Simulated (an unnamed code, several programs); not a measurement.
Be is surrounded by 4 F at 1.55 Å; F is surrounded by 2 Be at 1.55 Å. The cell was then scaled with its shape and fractional coordinates held, which makes it stiffer than a relaxed compression. Calculated for a static, non-magnetic cell.

```tsv
V (Å³/atom)	E (meV/atom)
10.178	13.82
10.503	3.29
10.828	0.00
11.478	11.33
```

Task: Pass a cubic E = c₀ + c₁u + c₂u² + c₃u³, with u = V − 10.747 Å³, through these points.

Result: c₀ = 0.19, c₁ = -4.874, c₂ = 30.887, c₃ = -4.6245 (meV and Å³).

Task: Where is the minimum, and what bulk modulus follows?

Result: dE/du = 0 at u = +0.080, so V₀ = 10.83 Å³. B = V₀ d²E/dV² = 10.83 × (2c₂ + 6c₃u) = 10.83 × 59.545 = 645 meV/Å³, and 1 meV/Å³ is 0.16022 GPa: 103 GPa. A third-order Birch-Murnaghan fit to all five points gives 10.83 Å³ and 103 GPa.

Task: Predict the energy and the pressure at the withheld volume, 11.153 Å³.

Result: With u = +0.406: E ≈ 2.99 meV and P = −dE/dV ≈ -2.87 GPa. The run gives 2.97 meV and, from its stress, -2.86 GPa.

Cost: 5 of the runs behind this (inputs of 9 atoms) took 8.4 to 9.2 s of wall time each (median 8.9 s), on 2 threads of Arm Neoverse V1. The hosts were shared with other jobs. The program was a development build of the unnamed code.
